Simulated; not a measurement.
**Molecular dynamics of W12C13F3**

input.yaml

```yaml
accuracy: low
crystal:
  lattice:
    - [5.7956, 0.0, 0.0]
    - [0.0, 5.6612, 0.0]
    - [0.0, 0.0, 20.692182]
  atoms:
    - { symbol: W, position: [0.0, 0.0, 0.0483274] }
    - { symbol: C, position: [0.0, 0.25, 0.1291814] }
    - { symbol: W, position: [0.25, 0.0, 0.1696084] }
    - { symbol: C, position: [0.25, 0.25, 0.2504624] }
    - { symbol: W, position: [0.0, 0.0, 0.2908894] }
    - { symbol: C, position: [0.0, 0.25, 0.3717434] }
    - { symbol: W, position: [0.0, 0.5, 0.0483274] }
    - { symbol: C, position: [0.0, 0.75, 0.1291814] }
    - { symbol: W, position: [0.25, 0.5, 0.1696084] }
    - { symbol: C, position: [0.25, 0.75, 0.2504624] }
    - { symbol: W, position: [0.0, 0.5, 0.2908894] }
    - { symbol: C, position: [0.0, 0.75, 0.3717434] }
    - { symbol: W, position: [0.5, 0.0, 0.0483274] }
    - { symbol: C, position: [0.5, 0.25, 0.1291814] }
    - { symbol: W, position: [0.75, 0.0, 0.1696084] }
    - { symbol: C, position: [0.75, 0.25, 0.2504624] }
    - { symbol: W, position: [0.5, 0.0, 0.2908894] }
    - { symbol: C, position: [0.5, 0.25, 0.3717434] }
    - { symbol: W, position: [0.5, 0.5, 0.0483274] }
    - { symbol: C, position: [0.5, 0.75, 0.1291814] }
    - { symbol: W, position: [0.75, 0.5, 0.1696084] }
    - { symbol: C, position: [0.75, 0.75, 0.2504624] }
    - { symbol: W, position: [0.5, 0.5, 0.2908894] }
    - { symbol: C, position: [0.5, 0.75, 0.3717434] }
    - { symbol: C, position: [0.327672, 0.4234598, 0.5167002] }
    - { symbol: F, position: [0.1065103, 0.3607636, 0.5263415] }
    - { symbol: F, position: [0.4912887, 0.2587349, 0.5263415] }
    - { symbol: F, position: [0.3852171, 0.6508808, 0.5263415] }
basis:
  ecutwfc: 420.0
kpoints:
  mp_grid: { grid: [3, 3, 1] }
hamiltonian:
  xc: pbe
  pseudopotentials: { kind: paw, paw: { folder: soft_1 } }
scf:
  occupations: { method: fermi_dirac, width: 0.1 }
  lower_state_search: "off"
  max_iter: 90
md:
  timestep: 6.0
  n_steps: 200
  ensemble: nve
  initial_velocities: zero
  seed: 218794
  initial_site_velocities:
    - { site: 24, velocity: [0.0, 0.0, -0.052881] }
    - { site: 25, velocity: [0.0, 0.0, -0.052881] }
    - { site: 26, velocity: [0.0, 0.0, -0.052881] }
    - { site: 27, velocity: [0.0, 0.0, -0.052881] }
  constraints: [{ sites: [0, 6, 12, 18] }]
```

Command:

```bash
$ dft run input.yaml --threads 4 --pin off --max-ram 10240MiB --backend cpu --events-out ev --progress --plain --runs-dir out
```

It starts from an unrelaxed structure (largest force component 2.80 eV/Å).

Output, in part (step lines):

```
md step     0: t =     0.00 fs  T =  3223.4 K  F+E_penalty+E_count = -130287.60697800 eV  E_kin = 9.999912 eV  conserved = -130277.60706553 eV  (17 SCF iters)
md step     1: t =     6.00 fs  T =  3386.3 K  F+E_penalty+E_count = -130288.13581163 eV  E_kin = 10.505200 eV  conserved = -130277.63061154 eV  (12 SCF iters)
md step     2: t =    12.00 fs  T =  3699.2 K  F+E_penalty+E_count = -130289.17007187 eV  E_kin = 11.475793 eV  conserved = -130277.69427896 eV  (12 SCF iters)
md step     3: t =    18.00 fs  T =  3894.7 K  F+E_penalty+E_count = -130289.83155722 eV  E_kin = 12.082415 eV  conserved = -130277.74914245 eV  (11 SCF iters)
md step     4: t =    24.00 fs  T =  3818.1 K  F+E_penalty+E_count = -130289.50472271 eV  E_kin = 11.844769 eV  conserved = -130277.65995387 eV  (12 SCF iters)
md step     5: t =    30.00 fs  T =  3763.9 K  F+E_penalty+E_count = -130289.56612725 eV  E_kin = 11.676520 eV  conserved = -130277.88960693 eV  (12 SCF iters)
md step     6: t =    36.00 fs  T =  4235.7 K  F+E_penalty+E_count = -130286.08074250 eV  E_kin = 13.140302 eV  conserved = -130272.94044027 eV  (12 SCF iters)
md step     7: t =    42.00 fs  T =  7674.5 K  F+E_penalty+E_count = -130278.07776447 eV  E_kin = 23.808169 eV  conserved = -130254.26959561 eV  (11 SCF iters)
md step     8: t =    48.00 fs  T =  8168.6 K  F+E_penalty+E_count = -130274.70625181 eV  E_kin = 25.340998 eV  conserved = -130249.36525420 eV  (16 SCF iters)
md step     9: t =    54.00 fs  T = 10216.6 K  F+E_penalty+E_count = -130276.17989964 eV  E_kin = 31.694285 eV  conserved = -130244.48561414 eV  (13 SCF iters)
md step    10: t =    60.00 fs  T = 18600.5 K  F+E_penalty+E_count = -130244.82197981 eV  E_kin = 57.703124 eV  conserved = -130187.11885547 eV  (15 SCF iters)
md step    11: t =    66.00 fs  T = 78776.8 K  F+E_penalty+E_count = -130270.05252424 eV  E_kin = 244.384435 eV  conserved = -130025.66808918 eV  (26 SCF iters)
md step    12: t =    72.00 fs  T = 225233.6 K  F+E_penalty+E_count = -130225.92841147 eV  E_kin = 698.728768 eV  conserved = -129527.19964341 eV  (19 SCF iters)
md step    13: t =    78.00 fs  T = 242777555.1 K  F+E_penalty+E_count = -128871.73590980 eV  E_kin = 753154.236263 eV  conserved = 624282.50035355 eV  (21 SCF iters)
md step    14: t =    84.00 fs  T = 962975896.9 K  F+E_penalty+E_count = -130251.51687612 eV  E_kin = 2987382.321712 eV  conserved = 2857130.80483636 eV  (32 SCF iters)
md step    15: t =    90.00 fs  T = 925139006.1 K  F+E_penalty+E_count = -129943.42622397 eV  E_kin = 2870003.206678 eV  conserved = 2740059.78045442 eV  (44 SCF iters)
md step    16: t =    96.00 fs  T = 892995994.3 K  F+E_penalty+E_count = -128862.12639231 eV  E_kin = 2770287.870532 eV  conserved = 2641425.74413950 eV  (17 SCF iters)
md step    17: t =   102.00 fs  T = 909652347.1 K  F+E_penalty+E_count = -130144.04227970 eV  E_kin = 2821959.874047 eV  conserved = 2691815.83176772 eV  (30 SCF iters)
md step    18: t =   108.00 fs  T = 919285067.1 K  F+E_penalty+E_count = -130097.51781419 eV  E_kin = 2851842.883019 eV  conserved = 2721745.36520493 eV  (31 SCF iters)
md step    19: t =   114.00 fs  T = 949323295.6 K  F+E_penalty+E_count = -128606.31044267 eV  E_kin = 2945028.676069 eV  conserved = 2816422.36562663 eV  (20 SCF iters)
md step    20: t =   120.00 fs  T = 1032202677.7 K  F+E_penalty+E_count = -129727.66334816 eV  E_kin = 3202140.408319 eV  conserved = 3072412.74497129 eV  (17 SCF iters)
md step    21: t =   126.00 fs  T = 1017638511.3 K  F+E_penalty+E_count = -129410.77358568 eV  E_kin = 3156958.869124 eV  conserved = 3027548.09553797 eV  (29 SCF iters)
md step    22: t =   132.00 fs  T = 1035001158.3 K  F+E_penalty+E_count = -128875.43070927 eV  E_kin = 3210821.966715 eV  conserved = 3081946.53600585 eV  (19 SCF iters)
md step    23: t =   138.00 fs  T = 1132857300.9 K  F+E_penalty+E_count = -129849.00401951 eV  E_kin = 3514395.204043 eV  conserved = 3384546.20002308 eV  (18 SCF iters)
md step    24: t =   144.00 fs  T = 1168501921.4 K  F+E_penalty+E_count = -128095.18203321 eV  E_kin = 3624973.370706 eV  conserved = 3496878.18867251 eV  (24 SCF iters)
md step    25: t =   150.00 fs  T = 1136376908.8 K  F+E_penalty+E_count = -128009.85929484 eV  E_kin = 3525313.872457 eV  conserved = 3397304.01316205 eV  (17 SCF iters)
md step    26: t =   156.00 fs  T = 1291919184.6 K  F+E_penalty+E_count = -129895.18707957 eV  E_kin = 4007843.338215 eV  conserved = 3877948.15113557 eV  (33 SCF iters)
md step    27: t =   162.00 fs  T = 1265651810.5 K  F+E_penalty+E_count = -129745.53589945 eV  E_kin = 3926355.640159 eV  conserved = 3796610.10425917 eV  (16 SCF iters)
md step    28: t =   168.00 fs  T = 1234637817.9 K  F+E_penalty+E_count = -129683.79140950 eV  E_kin = 3830142.792589 eV  conserved = 3700459.00117942 eV  (30 SCF iters)
md step    29: t =   174.00 fs  T = 1229601219.1 K  F+E_penalty+E_count = -129843.54386939 eV  E_kin = 3814518.054318 eV  conserved = 3684674.51044850 eV  (26 SCF iters)
md step    30: t =   180.00 fs  T = 1269929076.3 K  F+E_penalty+E_count = -123286.96152750 eV  E_kin = 3939624.745099 eV  conserved = 3816337.78357188 eV  (42 SCF iters)
md step    31: t =   186.00 fs  T = 1469644498.5 K  F+E_penalty+E_count = -129709.73312049 eV  E_kin = 4559189.911347 eV  conserved = 4429480.17822658 eV  (23 SCF iters)
md step    32: t =   192.00 fs  T = 1499556876.4 K  F+E_penalty+E_count = -128745.69648545 eV  E_kin = 4651985.285819 eV  conserved = 4523239.58933307 eV  (22 SCF iters)
md step    33: t =   198.00 fs  T = 1515515132.1 K  F+E_penalty+E_count = -129898.81702654 eV  E_kin = 4701491.624571 eV  conserved = 4571592.80754422 eV  (18 SCF iters)
md step    34: t =   204.00 fs  T = 1538124137.8 K  F+E_penalty+E_count = -129266.95073207 eV  E_kin = 4771630.185698 eV  conserved = 4642363.23496620 eV  (16 SCF iters)
md step    35: t =   210.00 fs  T = 1574506204.8 K  F+E_penalty+E_count = -129887.49854230 eV  E_kin = 4884496.088487 eV  conserved = 4754608.58994487 eV  (17 SCF iters)
md step    36: t =   216.00 fs  T = 1575800064.8 K  F+E_penalty+E_count = -129921.85296716 eV  E_kin = 4888509.952740 eV  conserved = 4758588.09977235 eV  (21 SCF iters)
md step    37: t =   222.00 fs  T = 1590317633.3 K  F+E_penalty+E_count = -128638.34407775 eV  E_kin = 4933546.933947 eV  conserved = 4804908.58986909 eV  (18 SCF iters)
```

The run was cut off at its time limit. The conserved energy changed by up to 1.8e+08 meV per atom, so the integration failed: the time step of 6 fs is too long for the fastest motions that this run met, and the later frames carry no physical meaning.

Mean squared displacements from the first frame to the last: W 42441.58 Å², C 5549306.67 Å², F 4379754.92 Å².

Last frame:

```xyz
28
Lattice="5.7956 0.0000 0.0000 0.0000 5.6612 0.0000 0.0000 0.0000 20.6922" Properties=species:S:1:pos:R:3
W 0.000 0.000 1.000
C -767.688 -1767.269 1646.537
W -487.146 85.488 -205.588
C 13.974 97.829 -58.820
W 61.724 -1.875 28.705
C 167.131 42.697 328.889
W 0.000 2.831 1.000
C -56.355 118.397 1.474
W 379.967 162.832 180.903
C -1474.689 -1291.800 509.399
W 38.138 -26.907 -14.848
C 2084.058 962.180 7346.548
W 2.898 0.000 1.000
C 3.121 -0.364 7.560
W 1.058 -39.976 37.750
C -98.814 244.113 116.128
W -70.617 -40.765 28.978
C 63.373 40.019 74.450
W 2.898 2.831 1.000
C -262.641 169.697 -340.598
W 25.422 -0.324 13.944
C -248.291 563.080 -232.250
W 33.693 16.761 10.133
C -838.517 302.808 227.987
C -450.002 382.996 636.338
F 960.415 -102.236 -3455.805
F 7.332 -0.946 11.599
F -34.666 386.961 213.145
```

The run took 77 min on 4 threads of AMD EPYC 9R45 96-Core Processor (Zen 5), with other jobs on the host, peak memory 2.8 GiB.
